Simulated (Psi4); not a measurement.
# C2H5Br (bromoethane): PBE/6-31G(d) (spherical functions)

Aim: the vertical singlet–triplet gap of C2H5Br (bromoethane) at PBE/6-31G* (spherical functions), from 2 runs. 

Program for the calculation: Psi4 1.11.

4 further runs of the same task are left out: 4 that didn't finish.

**What was measured.**

NIST CCCBDB quotes, for the gas: dipole moment 2.03 D.

The results are compared with them further down.

### 1 Starting point

C2H5Br: 8 atoms, total charge 0, spin state singlet. SMILES: `CCBr`. Geometry: relaxed at PBE0-D4/def2-TZVP.

Bond lengths: C1–C2 1.506 Å, C2–Br3 1.950 Å, C1–H4 1.095 Å, C1–H5 1.091 Å, C1–H6 1.091 Å, C2–H7 1.088 Å, C2–H8 1.088 Å. Some angles: C1–C2–Br3 111.6°, C1–C2–H7 112.5°, C1–C2–H8 112.5°, Br3–C2–H7 105.3°, Br3–C2–H8 105.3°, C2–C1–H4 109.4°, C2–C1–H5 111.3°, C2–C1–H6 111.3°, H7–C2–H8 109.2°, H4–C1–H5 108.3°.

### 2 Energy and forces at PBE/6-31G(d) (spherical functions)

The input, c2h5br.inp:

```
memory 1600 mb

molecule system {
  0 1
  C     -0.429100     0.590100    -0.328800
  C      0.243000    -0.639200     0.222500
  Br     1.994500    -0.223400     0.972400
  H     -1.406200     0.316400    -0.739300
  H      0.162900     1.040400    -1.126700
  H     -0.582800     1.339300     0.449000
  H      0.428800    -1.390300    -0.542500
  H     -0.318900    -1.090600     1.037600
  symmetry c1
  no_reorient
  no_com
}

set basis 6-31G*
set puream true
set e_convergence 1e-09
set d_convergence 1e-08
set scf_type pk
set dft_radial_points 99
set dft_spherical_points 590

energy_value, wavefunction = gradient("pbe", return_wfn=True)
oeprop(wavefunction, "MULLIKEN_CHARGES", "LOWDIN_CHARGES", "WIBERG_LOWDIN_INDICES")
```

On the command line:

```
$ psi4 c2h5br.inp c2h5br.out -n 1
```

c2h5br.out (excerpt; [...] marks lines left out):

```text
[...]
  Running in c1 symmetry.
[...]
  Nuclear repulsion =  164.590838582925386
[...]
  Multiplicity = 1
[...]
  Nalpha       = 26
  Nbeta        = 26
[...]
    Number of basis functions: 70
[...]
   @RKS iter   1: -2652.01852019813759   -1.21962e+00   2.36543e-02 ADIIS/DIIS
[...]
   @RKS iter  11: -2652.56717004925713   -1.54614e-11   8.70209e-09 DIIS
[...]
    Orbital Energies [Eh]
    ---------------------
    Doubly Occupied:
       1A   -480.944346     2A    -61.799468     3A    -55.717329
       4A    -55.713151     5A    -55.713129     6A     -9.944545
       7A     -9.893915     8A     -8.405632     9A     -6.283704
      10A     -6.269985    11A     -6.269882    12A     -2.465158
      13A     -2.461619    14A     -2.461536    15A     -2.451363
      16A     -2.451362    17A     -0.749256    18A     -0.662925
      19A     -0.557497    20A     -0.424751    21A     -0.399447
      22A     -0.361531    23A     -0.328739    24A     -0.316399
      25A     -0.236585    26A     -0.235218
[...]
  @RKS Final Energy: -2652.56717004925713
   => Energetics <=
    Nuclear Repulsion Energy =            164.5908385829253859
    One-Electron Energy =               -4014.8061597753485330
    Two-Electron Energy =                1301.1702258609252567
    DFT Exchange-Correlation Energy =    -103.5220747177591392
    Empirical Dispersion Energy =           0.0000000000000000
    VV10 Nonlocal Energy =                  0.0000000000000000
    Total Energy =                      -2652.5671700492571290
[...]
 Multipole Moments:
 ------------------------------------------------------------------------------------
     Multipole            Electronic (a.u.)      Nuclear  (a.u.)        Total (a.u.)
 ------------------------------------------------------------------------------------
 L = 1.  Multiply by 2.5417464519 to convert [e a0] to [Debye]
 Dipole X            :       -127.3484654          126.5638403           -0.7846251
 Dipole Y            :         14.8167174          -14.9258128           -0.1090954
 Dipole Z            :        -61.7181322           61.3675331           -0.3505991
 Magnitude           :                                                    0.8662898
[...]
  -Total Gradient:
     Atom            X                  Y                   Z
    ------   -----------------  -----------------  -----------------
       1        0.000419496299    -0.000003112695     0.000184676061
       2        0.001756617390    -0.000094937557     0.000867127698
       3       -0.010109888994    -0.002057998924    -0.004395495167
       4        0.006524900763     0.001615586823     0.002780667743
       5       -0.003656601515    -0.003252522605     0.005432826337
       6        0.001262739121    -0.005223690917    -0.004952115534
       7       -0.000620670054     0.005520709996     0.005369170515
       8        0.004424883514     0.003495352122    -0.005286042210
[...]
  Mulliken Charges: (a.u.)
   Center  Symbol    Alpha    Beta     Spin     Total
       1     C     3.24503  3.24503  0.00000 -0.49006
       2     C     3.18625  3.18625  0.00000 -0.37249
       3    BR    17.55055 17.55055  0.00000 -0.10110
       4     H     0.41340  0.41340  0.00000  0.17321
       5     H     0.40578  0.40578  0.00000  0.18844
       6     H     0.40578  0.40578  0.00000  0.18844
       7     H     0.39661  0.39661  0.00000  0.20678
       8     H     0.39661  0.39661  0.00000  0.20678
   Total alpha = 26.00000, Total beta = 26.00000, Total charge =  0.00000
[...]
```

Run time: 9.6 s. Hardware: 1 thread of AMD EPYC 9R45 (Zen 5), shared host; peak memory 0.98 GiB.

### 3 The triplet at the same level

The input, calc.dat:

```
memory 1600 MB

molecule molecule1 {
  0 3
  C     -0.429100     0.590100    -0.328800
  C      0.243000    -0.639200     0.222500
  Br     1.994500    -0.223400     0.972400
  H     -1.406200     0.316400    -0.739300
  H      0.162900     1.040400    -1.126700
  H     -0.582800     1.339300     0.449000
  H      0.428800    -1.390300    -0.542500
  H     -0.318900    -1.090600     1.037600
  symmetry c1
}

set reference uks
set puream true
set e_convergence 1e-09
set d_convergence 1e-08
set scf_type pk
set dft_radial_points 99
set dft_spherical_points 590
set maxiter 200

energy_value, wavefunction = gradient("pbe/6-31G*", return_wfn=True)
oeprop(wavefunction, "MAYER_INDICES", "DIPOLE", "QUADRUPOLE", title="PBE")
```

On the command line:

```
$ psi4 calc.dat calc.out -n 1
```

calc.out (excerpt; [...] marks lines left out):

```text
[...]
  Running in c1 symmetry.
[...]
  Nuclear repulsion =  164.590838582925386
[...]
  Multiplicity = 3
[...]
  Nalpha       = 27
  Nbeta        = 25
[...]
    Number of basis functions: 70
[...]
   @UKS iter   1: -2651.71984576849718   -9.20948e-01   2.41318e-02 DIIS/ADIIS
[...]
   @UKS iter  18: -2652.35640462196488   -6.36646e-12   9.75277e-09 DIIS
[...]
   @S^2 Observed:                2.002139049E+00
[...]
    Orbital Energies [Eh]
    ---------------------
    Alpha Occupied:
       1A   -480.992445     2A    -61.845486     3A    -55.764782
       4A    -55.760486     5A    -55.758297     6A     -9.878173
       7A     -9.877412     8A     -8.452910     9A     -6.332152
      10A     -6.320484    11A     -6.313438    12A     -2.514429
      13A     -2.512468    14A     -2.507276    15A     -2.498395
      16A     -2.497953    17A     -0.768357    18A     -0.669029
      19A     -0.551549    20A     -0.419097    21A     -0.392893
      22A     -0.348659    23A     -0.331104    24A     -0.314753
      25A     -0.296206    26A     -0.267751    27A     -0.037973
    Alpha Virtual:
[...]
  @UKS Final Energy: -2652.35640462196488
   => Energetics <=
    Nuclear Repulsion Energy =            164.5908385829253859
    One-Electron Energy =               -4013.5190263674703601
    Two-Electron Energy =                1300.1104554110688696
    DFT Exchange-Correlation Energy =    -103.5386722484884672
    Empirical Dispersion Energy =           0.0000000000000000
    VV10 Nonlocal Energy =                  0.0000000000000000
    Total Energy =                      -2652.3564046219648844
[...]
  -Total Gradient:
     Atom            X                  Y                   Z
    ------   -----------------  -----------------  -----------------
       1        0.007429235064     0.014036484132     0.000848216567
       2        0.089459418933    -0.004635681699     0.043198096196
       3       -0.108018424174    -0.021937964449    -0.046947280913
       4        0.008220827721    -0.005045828591     0.004847101346
       5       -0.005236072108    -0.005026592280     0.007036090619
       6        0.001195417350    -0.007600886750    -0.006547506122
       7       -0.000714576215     0.016784256670     0.007632160825
       8        0.007665641513     0.013425423363    -0.010066033649
[...]
```

Run time: 18 s. Hardware: 1 thread of AMD EPYC 9R45 (Zen 5), shared host; peak memory 0.98 GiB.

### 4 Results

Level: PBE/6-31G* (spherical functions).

```
                                        quantity           value
                           singlet: total energy  -2652.56717 Eh
                          singlet: dipole moment          2.20 D
                            singlet: HOMO energy        -6.40 eV
                            singlet: LUMO energy        -0.68 eV
                          singlet: HOMO–LUMO gap         5.72 eV
               singlet: largest force on an atom      0.577 eV/Å
                           triplet: total energy  -2652.35640 Eh
                          triplet: dipole moment          1.24 D
     triplet: HOMO energy (highest over α and β)        -1.03 eV
                                   triplet: ⟨S²⟩           2.002
               triplet: largest force on an atom      6.161 eV/Å
vertical energy of the triplet above the singlet        5.735 eV
```

**Reading.** At this shape the triplet lies 5.74 eV (553 kJ/mol) above the singlet. The largest force (singlet) is 0.58 eV/Å: the shape isn't a stationary point for this species at this level. At PBE/6-31G*: Experiment gives 2.03 D for the dipole moment (NIST CCCBDB), so the computed value is 0.17 D (8 %) too high.
